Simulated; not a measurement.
# SiAs+ (singlet): correlated methods under varied settings

What do other methods and options give for SiAs+ (singlet) at this geometry, and how long do they take?

Program: an electronic-structure code, Gaussian basis. Level of theory: the settings change from run to run. These are calculated values, not measurements.

9 further runs of the same task are left out: 9 set aside as unsound or not needed.

### Step 1. The system

The geometry is a PBE0/def2-TZVP stationary point (not a proven minimum) of the parent state, kept for this charge and spin. No spin-orbit coupling is included. The filled d shell of As may be among the frozen orbitals whatever the setting's name suggests; the logs give the count.

2 atoms, charge 1, spin multiplicity 1.

Atoms are counted from 1 here; the program's logs count them from 0.

Bond lengths: Si1–As2 2.173 Å.

### Step 2. HF/cc-pVTZ

File in.yaml:

```yaml
crystal:
  periodic: [false, false, false]
  atoms:
    - {symbol: Si, position_ang: [0.000000, 0.000000, 0.000000]}
    - {symbol: As, position_ang: [0.000000, 0.000000, 2.172600]}
basis:
  gaussian: {orbitals: cc-pVTZ}
total_charge: 1
magnetization: {spin_polarized: false}
hamiltonian: {xc: hf}
output: {orbitals: {seedname: orbitals}}
```

On the command line:

```console
$ dft run in.yaml --threads 1 --pin off --events-out ev --progress --plain --max-ram 2393MiB
```

Output:

```text
Functional definition: HF
  name "HF"
  cite "Fock, Z. Phys. 61, 126 (1930) doi:10.1007/BF01340294"
  parent pbe
  exchange = exact_x
  correlation = 0
497 factors; integrals over basis functions are off by at most 1.0e-3 eV
mean field evaluation 1: about -68645.1824 eV, gradient 2.2e1 eV
mean field evaluation 2: about -68645.2697 eV, gradient 2.2e1 eV
mean field evaluation 4: about -68647.3221 eV, gradient 2.2e0 eV
mean field evaluation 8: about -68647.3521 eV, gradient 2.7e-1 eV
mean field evaluation 16: about -68647.3531 eV, gradient 3.5e-3 eV
mean field evaluation 32: about -68647.2182 eV, gradient 2.5e0 eV
mean field evaluation 64: about -68647.3616 eV, gradient 4.2e-1 eV
mean field evaluation 96: about -68647.3531 eV, gradient 7.7e-3 eV
mean field -68648.99822049 eV, -2522.8041526408 hartree, gradient 8.5e-6 eV, S^2 0.000000; 3 other end points of the search recorded, 0 dependent functions left out
reference -68648.99822049 eV, -2522.8041526408 hartree; 23, 23 occupied and 54, 54 virtual orbitals, 497 factors
Total energy: -68648.99822049 eV, -2522.8041526408 hartree
```

Run time: 1.7 s. Hardware: 1 thread of Arm Neoverse V1, shared host.

### Step 3. CCSD(T) on RHF/aug-cc-pVDZ

File in.yaml:

```yaml
crystal:
  periodic: [false, false, false]
  atoms:
    - {symbol: Si, position_ang: [0.000000, 0.000000, 0.000000]}
    - {symbol: As, position_ang: [0.000000, 0.000000, 2.172600]}
basis:
  gaussian: {orbitals: aug-cc-pVDZ}
total_charge: 1
magnetization: {spin_polarized: false}
correlation: {method: ccsd_t, electrons: outside_noble_gas}
accuracy: high
```

Launched as before.

Output, cut to the lines that bear on the results:

```text
Functional definition: HF
  name "HF"
  cite "Fock, Z. Phys. 61, 126 (1930) doi:10.1007/BF01340294"
  parent pbe
[...]
1104 factors; integrals over basis functions are off by at most 4.5e-9 eV
[...]
mean field -68646.83789252 eV, -2522.7247620521 hartree, gradient 2.1e-8 eV, S^2 0.000000; 8 other end points of the search recorded, 0 dependent functions left out; unrestricted orbitals would lower it
[...]
determinant -68646.83789252 eV, -2522.7247620521 hartree, with singles and doubles -68651.58387873 eV, -2522.8991738284 hartree
determinant -68645.14839855 eV, -2522.6626742940 hartree, with singles and doubles -68651.04219769 eV, -2522.8792674174 hartree
determinant -68646.83789252 eV, -2522.7247620521 hartree, with singles and doubles -68651.58237960 eV, -2522.8991187366 hartree
determinant -68645.14839855 eV, -2522.6626742940 hartree, with singles and doubles -68651.03639994 eV, -2522.8790543539 hartree
[...]
unrestricted determinant -68647.94173639 eV, -2522.7653275663 hartree, S^2 1.0597
19 core orbitals not correlated: weight in the atoms' cores, before any rotation towards them, 1.000 or more for the frozen orbitals, at most 0.000 for the correlated occupied ones
reference -68646.83789252 eV, -2522.7247620521 hartree; 4, 4 occupied and 40, 40 virtual orbitals, 1104 factors
second order -3.71955115 eV of doubles, -0.00000000 eV of singles
cycle   1  -4.74448644 eV  change    6.5e-7 eV  update   2.6e-6
[...]
cycle  21  -4.74448381 eV  change  -2.0e-10 eV  update  2.0e-10
perturbative correction -0.21431499 eV, -0.0078759305 hartree
Total energy: -68651.79669132 eV, -2522.9069945467 hartree
```

Run time: 10 s. Hardware: 1 thread of Arm Neoverse V1, shared host.

From the report: correlation -4.9588 eV; T1 0.022; largest double amplitude 0.16.

### Step 4. CCSD(T) on RHF/cc-pVTZ-DK

File in.yaml:

```yaml
crystal:
  periodic: [false, false, false]
  atoms:
    - {symbol: Si, position_ang: [0.000000, 0.000000, 0.000000]}
    - {symbol: As, position_ang: [0.000000, 0.000000, 2.172600]}
basis:
  gaussian: {orbitals: cc-pVTZ-DK, fitting: {mean_field: def2-universal-jkfit}}
total_charge: 1
magnetization: {spin_polarized: false}
hamiltonian: {pseudopotentials: {relativity: none}}
correlation: {method: ccsd_t, electrons: valence}
output: {forces: true}
```

The command is unchanged.

Output, cut to the lines that bear on the results:

```text
Functional definition: HF
  name "HF"
  cite "Fock, Z. Phys. 61, 126 (1930) doi:10.1007/BF01340294"
  parent pbe
[...]
394 factors; integrals over basis functions are off by at most 2.4e-1 eV
[...]
mean field -68221.57253632 eV, -2507.0965484670 hartree, gradient 9.0e-7 eV, S^2 0.000000; 8 other end points of the search recorded, 0 dependent functions left out; unrestricted orbitals would lower it
[...]
determinant -68221.57253632 eV, -2507.0965484670 hartree, with singles and doubles -68228.88796707 eV, -2507.3653855885 hartree
determinant -68219.91376618 eV, -2507.0355897888 hartree, with singles and doubles -68228.27566559 eV, -2507.3428839240 hartree
unrestricted determinant -68222.71275089 eV, -2507.1384505795 hartree, S^2 1.0861
14 core orbitals not correlated: weight in the atoms' cores, before any rotation towards them, 1.000 or more for the frozen orbitals, at most 0.000 for the correlated occupied ones
reference -68221.57253632 eV, -2507.0965484670 hartree; 9, 9 occupied and 54, 54 virtual orbitals, 394 factors
second order -6.37844419 eV of doubles, -0.00000000 eV of singles
cycle   1  -7.24687758 eV  change   -2.2e-1 eV  update   2.2e-2
[...]
cycle  15  -7.26303740 eV  change    3.4e-7 eV  update   4.6e-7
perturbative correction -0.38188856 eV, -0.0140341457 hartree
[...]
WARN: the results are in doubt because the basis set is contracted for relativity, which is off
Total energy: -68229.21746228 eV, -2507.3774943142 hartree
Atom 0 at     0.000000     0.000000     0.000000 Å, force     0.000000     0.000000    -1.965181 eV/Å
Atom 1 at     0.000000     0.000000     2.172600 Å, force    -0.000000    -0.000000     1.965181 eV/Å
Dipole moment:     0.000000     0.000000    -0.473760 e Å
In doubt: the basis set is contracted for relativity, which is off
```

Run time: 12 s. Hardware: 1 thread of Arm Neoverse V1, shared host.

From the report: correlation -7.6449 eV; T1 0.014; largest double amplitude 0.13. Mind the lines of doubt at the end of the log.

### Step 5. BCCD on RHF/pcseg-2

File in.yaml:

```yaml
crystal:
  periodic: [false, false, false]
  atoms:
    - {symbol: Si, position_ang: [0.000000, 0.000000, 0.000000]}
    - {symbol: As, position_ang: [0.000000, 0.000000, 2.172600]}
basis:
  gaussian: {orbitals: pcseg-2}
total_charge: 1
magnetization: {spin_polarized: false}
correlation: {method: bccd, electrons: outside_noble_gas}
scf: {lower_state_search: light}
output: {forces: true}
```

The command is unchanged.

Output, cut to the lines that bear on the results:

```text
Functional definition: HF
  name "HF"
  cite "Fock, Z. Phys. 61, 126 (1930) doi:10.1007/BF01340294"
  parent pbe
[...]
517 factors; integrals over basis functions are off by at most 9.1e-4 eV
[...]
mean field -68648.02819418 eV, -2522.7685048313 hartree, gradient 3.7e-7 eV, S^2 0.000000; 8 other end points of the search recorded, 0 dependent functions left out; unrestricted orbitals would lower it
[...]
determinant -68648.02819418 eV, -2522.7685048313 hartree, with singles and doubles -68653.50585470 eV, -2522.9698051426 hartree
determinant -68646.39294397 eV, -2522.7084104947 hartree, with singles and doubles -68652.93441998 eV, -2522.9488053040 hartree
unrestricted determinant -68649.15353616 eV, -2522.8098603863 hartree, S^2 1.0786
19 core orbitals not correlated: weight in the atoms' cores, before any rotation towards them, 1.000 or more for the frozen orbitals, at most 0.000 for the correlated occupied ones
reference -68648.02819418 eV, -2522.7685048313 hartree; 4, 4 occupied and 54, 54 virtual orbitals, 517 factors
second order -4.43698203 eV of doubles, -0.00000000 eV of singles
cycle   1  -5.39010149 eV  change   -1.8e-1 eV  update   2.3e-2
[...]
cycle  15  -5.40067371 eV  change   -5.3e-8 eV  update   4.7e-7
[...]
Total energy: -68653.42886789 eV, -2522.9669759295 hartree
Atom 0 at     0.000000     0.000000     0.000000 Å, force     0.000000     0.000000    -2.727394 eV/Å
Atom 1 at     0.000000     0.000000     2.172600 Å, force    -0.000000    -0.000000     2.727394 eV/Å
Dipole moment:    -0.000000    -0.000000    -0.496160 e Å
```

It took 9 s on 1 thread of Arm Neoverse V1, shared host.

From the report: correlation -5.4007 eV; largest double amplitude 0.14.

### Step 6. NEVPT4(SD)(2,7)/6-31G

File in.yaml:

```yaml
crystal:
  periodic: [false, false, false]
  atoms:
    - {symbol: Si, position_ang: [0.000000, 0.000000, 0.000000]}
    - {symbol: As, position_ang: [0.000000, 0.000000, 2.172600]}
basis:
  gaussian: {orbitals: 6-31G}
total_charge: 1
correlation: {method: fic_nevpt4_sd, electrons: outside_noble_gas, active_space: {window: {electrons: 2, orbitals: 7}}}
```

Launched as before.

Output, cut to the lines that bear on the results:

```text
Functional definition: HF
  name "HF"
  cite "Fock, Z. Phys. 61, 126 (1930) doi:10.1007/BF01340294"
  parent pbe
[...]
390 factors; integrals over basis functions are off by at most 3.1e-4 eV
[...]
mean field -68636.66106882 eV, -2522.3507706792 hartree, gradient 2.6e-6 eV, S^2 0.000000; 9 other end points of the search recorded, 0 dependent functions left out; unrestricted orbitals would lower it
reference -68636.66106882 eV, -2522.3507706792 hartree; 23, 23 occupied and 19, 19 virtual orbitals, 390 factors
state -68637.43497689 eV, -2522.3792112764 hartree
state -68637.43497689 eV, -2522.3792112764 hartree; corrected -68639.25676304 eV, -2522.4461606825 hartree
WARN: 1 active orbitals are nearly empty or full. The corrections depend on them more than the energy does, and are more stable in an active space without them
Total energy: -68639.25676304 eV, -2522.4461606825 hartree
```

Run time: 25 s. Hardware: 1 thread of Arm Neoverse V1, shared host.

From the report: 37 determinants; active occupations 0.97, 0.96, 0.03, 0.03, 0.00, 0.00, 0.00. The report marks this result as in doubt.

### Step 7. CCSD/def2-SVPD

File in.yaml:

```yaml
crystal:
  periodic: [false, false, false]
  atoms:
    - {symbol: Si, position_ang: [0.000000, 0.000000, 0.000000]}
    - {symbol: As, position_ang: [0.000000, 0.000000, 2.172600]}
basis:
  gaussian: {orbitals: def2-SVPD, fitting: {mean_field: def2-universal-jkfit}}
total_charge: 1
magnetization: {spin_polarized: true, initial_magnetization: 0}
hamiltonian: {xc: {name: r2SCAN}}
correlation: {method: ccsd, electrons: outside_noble_gas}
scf: {lower_state_search: off}
```

Same command.

Output, cut to the lines that bear on the results:

```text
Functional definition: r2SCAN
  name "r2SCAN"
  cite "Furness, Kaplan, Ning, Perdew & Sun, J. Phys. Chem. Lett. 11, 8208 (2020) doi:10.1021/acs.jpclett.0c02405"
  cite "Furness, Kaplan, Ning, Perdew & Sun, J. Phys. Chem. Lett. 11, 9248 (2020) doi:10.1021/acs.jpclett.0c03077"
  parent r2scan
[...]
394 factors; integrals over basis functions are off by at most 1.6e-1 eV
[...]
mean field -68696.97928377 eV, -2524.5674241934 hartree, gradient 4.4e-6 eV, S^2 1.025930; 0 other end points of the search recorded, 0 dependent functions left out
19 core orbitals not correlated: weight in the atoms' cores, before any rotation towards them, 1.000 or more for the frozen orbitals, at most 0.000 for the correlated occupied ones
reference -68638.01783269 eV, -2522.4006308318 hartree; 4, 4 occupied and 39, 39 virtual orbitals, 394 factors
second order -3.65024014 eV of doubles, -0.19036494 eV of singles
cycle   1  -4.29020323 eV  change   -4.5e-1 eV  update   7.6e-2
[...]
cycle  23  -4.63213821 eV  change    3.6e-6 eV  update   1.9e-6
Total energy: -68642.64997090 eV, -2522.5708587713 hartree
Checks for a lower state left out: stability, starts, cluster_reference, orbital_swaps, neighbouring_geometries, increment
```

Wall time 8.5 s (1 thread of Arm Neoverse V1, shared host).

From the report: ⟨S²⟩ of the determinant 1.026 (pure singlet: 0.00); correlation -4.6321 eV; T1 0.094; largest double amplitude 0.16. The determinant is far from a pure spin state, so its energy mixes those of several spin states (harmless only where they are near-degenerate, as at dissociation). The orbitals are Kohn-Sham ones, so correlation energy and T1 don't compare with those on Hartree-Fock orbitals.

### Step 8. BCCD(T) on RHF/6-31G

File in.yaml:

```yaml
crystal:
  periodic: [false, false, false]
  atoms:
    - {symbol: Si, position_ang: [0.000000, 0.000000, 0.000000]}
    - {symbol: As, position_ang: [0.000000, 0.000000, 2.172600]}
basis:
  gaussian: {orbitals: 6-31G}
total_charge: 1
magnetization: {spin_polarized: false}
correlation: {method: bccd_t, electrons: valence}
scf: {lower_state_search: light}
```

Launched as before.

Output, cut to the lines that bear on the results:

```text
Functional definition: HF
  name "HF"
  cite "Fock, Z. Phys. 61, 126 (1930) doi:10.1007/BF01340294"
  parent pbe
[...]
390 factors; integrals over basis functions are off by at most 3.1e-4 eV
[...]
mean field -68636.66106882 eV, -2522.3507706792 hartree, gradient 2.6e-6 eV, S^2 0.000000; 10 other end points of the search recorded, 0 dependent functions left out; unrestricted orbitals would lower it
determinant -68636.66106882 eV, -2522.3507706792 hartree, with singles and doubles -68643.10619959 eV, -2522.5876248665 hartree
determinant -68635.37621315 eV, -2522.3035531045 hartree, with singles and doubles -68643.25867743 eV, -2522.5932283237 hartree
determinant -68636.66106882 eV, -2522.3507706792 hartree, with singles and doubles -68643.10953970 eV, -2522.5877476132 hartree
determinant -68635.37621315 eV, -2522.3035531045 hartree, with singles and doubles -68643.25550091 eV, -2522.5931115887 hartree
[...]
14 core orbitals not correlated: weight in the atoms' cores, before any rotation towards them, 1.000 or more for the frozen orbitals, at most 0.000 for the correlated occupied ones
reference -68635.37621315 eV, -2522.3035531045 hartree; 9, 9 occupied and 19, 19 virtual orbitals, 390 factors
second order -7.80294505 eV of doubles, -0.00000000 eV of singles
cycle   1  -7.79530034 eV  change    8.4e-2 eV  update   4.4e-2
[...]
cycle  11  -7.82644336 eV  change   -9.7e-6 eV  update   8.7e-6
perturbative correction -0.34579420 eV, -0.0127077024 hartree
Total energy: -68643.54845071 eV, -2522.6038772955 hartree
```

It took 2.5 s on 1 thread of Arm Neoverse V1, shared host.

From the report: correlation -8.1722 eV; largest double amplitude 0.17.

### Step 9. BCCD(T) on UHF/def2-SVPD

File in.yaml:

```yaml
crystal:
  periodic: [false, false, false]
  atoms:
    - {symbol: Si, position_ang: [0.000000, 0.000000, 0.000000]}
    - {symbol: As, position_ang: [0.000000, 0.000000, 2.172600]}
basis:
  gaussian: {orbitals: def2-SVPD}
total_charge: 1
magnetization: {spin_polarized: true, initial_magnetization: 0}
correlation: {method: bccd_t, electrons: outside_noble_gas, diis_vectors: 12}
scf: {lower_state_search: off}
```

Launched as before.

Output, cut to the lines that bear on the results:

```text
Functional definition: HF
  name "HF"
  cite "Fock, Z. Phys. 61, 126 (1930) doi:10.1007/BF01340294"
  parent pbe
[...]
589 factors; integrals over basis functions are off by at most 6.5e-4 eV
[...]
mean field -68637.45769890 eV, -2522.3800462947 hartree, gradient 6.4e-7 eV, S^2 0.000000; 0 other end points of the search recorded, 0 dependent functions left out
19 core orbitals not correlated: weight in the atoms' cores, before any rotation towards them, 1.000 or more for the frozen orbitals, at most 0.000 for the correlated occupied ones
reference -68637.45769890 eV, -2522.3800462947 hartree; 4, 4 occupied and 39, 39 virtual orbitals, 589 factors
second order -3.76877559 eV of doubles, -0.00000000 eV of singles
cycle   1  -4.41822459 eV  change   -6.5e-1 eV  update   8.9e-2
[...]
cycle  15  -4.78248275 eV  change   -6.5e-7 eV  update   4.4e-6
perturbative correction -0.23013597 eV, -0.0084573408 hartree
Total energy: -68642.47031762 eV, -2522.5642566350 hartree
Checks for a lower state left out: stability, starts, cluster_reference, orbital_swaps, neighbouring_geometries, increment
```

Wall time 2.3 s (1 thread of Arm Neoverse V1, shared host).

From the report: ⟨S²⟩ of the determinant 0.000 (pure singlet: 0.00); correlation -5.0126 eV; largest double amplitude 0.16.

### Step 10. NEVPT2(6,3)/cc-pVDZ

File in.yaml:

```yaml
crystal:
  periodic: [false, false, false]
  atoms:
    - {symbol: Si, position_ang: [0.000000, 0.000000, 0.000000]}
    - {symbol: As, position_ang: [0.000000, 0.000000, 2.172600]}
basis:
  gaussian: {orbitals: cc-pVDZ}
total_charge: 1
correlation: {method: sc_nevpt2, electrons: outside_noble_gas, active_space: {window: {electrons: 6, orbitals: 3}}}
accuracy: high
scf: {lower_state_search: light}
```

Same command.

Output, cut to the lines that bear on the results:

```text
Functional definition: HF
  name "HF"
  cite "Fock, Z. Phys. 61, 126 (1930) doi:10.1007/BF01340294"
  parent pbe
[...]
841 factors; integrals over basis functions are off by at most 4.5e-9 eV
[...]
mean field -68646.74720764 eV, -2522.7214294443 hartree, gradient 7.5e-9 eV, S^2 0.000000; 9 other end points of the search recorded, 0 dependent functions left out; unrestricted orbitals would lower it
reference -68646.74720764 eV, -2522.7214294443 hartree; 23, 23 occupied and 22, 22 virtual orbitals, 841 factors
state -68646.74720764 eV, -2522.7214294443 hartree
state -68646.74720764 eV, -2522.7214294443 hartree; corrected -68649.86459875 eV, -2522.8359914547 hartree
WARN: 3 active orbitals are nearly empty or full. The corrections depend on them more than the energy does, and are more stable in an active space without them
Total energy: -68649.86459875 eV, -2522.8359914547 hartree
```

Run time: 4.9 s. Hardware: 1 thread of Arm Neoverse V1, shared host.

From the report: 1 determinant; active occupations 2.00, 2.00, 2.00. The report marks this result as in doubt.

### Step 11. All runs side by side

 † marks a result that the program doubts.

```csv
level,correlated,functions,energy (eV),time
HF/cc-pVTZ,,77,-68648.9982,1.7 s
CCSD(T) on RHF/aug-cc-pVDZ,outside noble gas,63,-68651.7967,10 s
CCSD(T) on RHF/cc-pVTZ-DK †,valence,77,-68229.2175,12 s
BCCD on RHF/pcseg-2,outside noble gas,77,-68653.4289,9 s
"NEVPT4(SD)(2,7)/6-31G †",outside noble gas,42,-68639.2568,25 s
CCSD/def2-SVPD (on r2SCAN orbitals),outside noble gas,62,-68642.6500,8.5 s
BCCD(T) on RHF/6-31G,valence,42,-68643.5485,2.5 s
BCCD(T) on UHF/def2-SVPD,outside noble gas,62,-68642.4703,2.3 s
"NEVPT2(6,3)/cc-pVDZ †",outside noble gas,45,-68649.8646,4.9 s
```

### Step 12. Results

| quantity | value |
| --- | --- |
| runs | 9 |
| quickest | HF/cc-pVTZ, 1.7 s |
| slowest | NEVPT4(SD)(2,7)/6-31G †, 25 s |

**Reading.** Total energies in different bases, with other cores or another treatment of relativity can't be set against each other. NEVPT4(SD)(2,7)/6-31G † took 15 times as long as HF/cc-pVTZ; the jobs differ in more than the method.
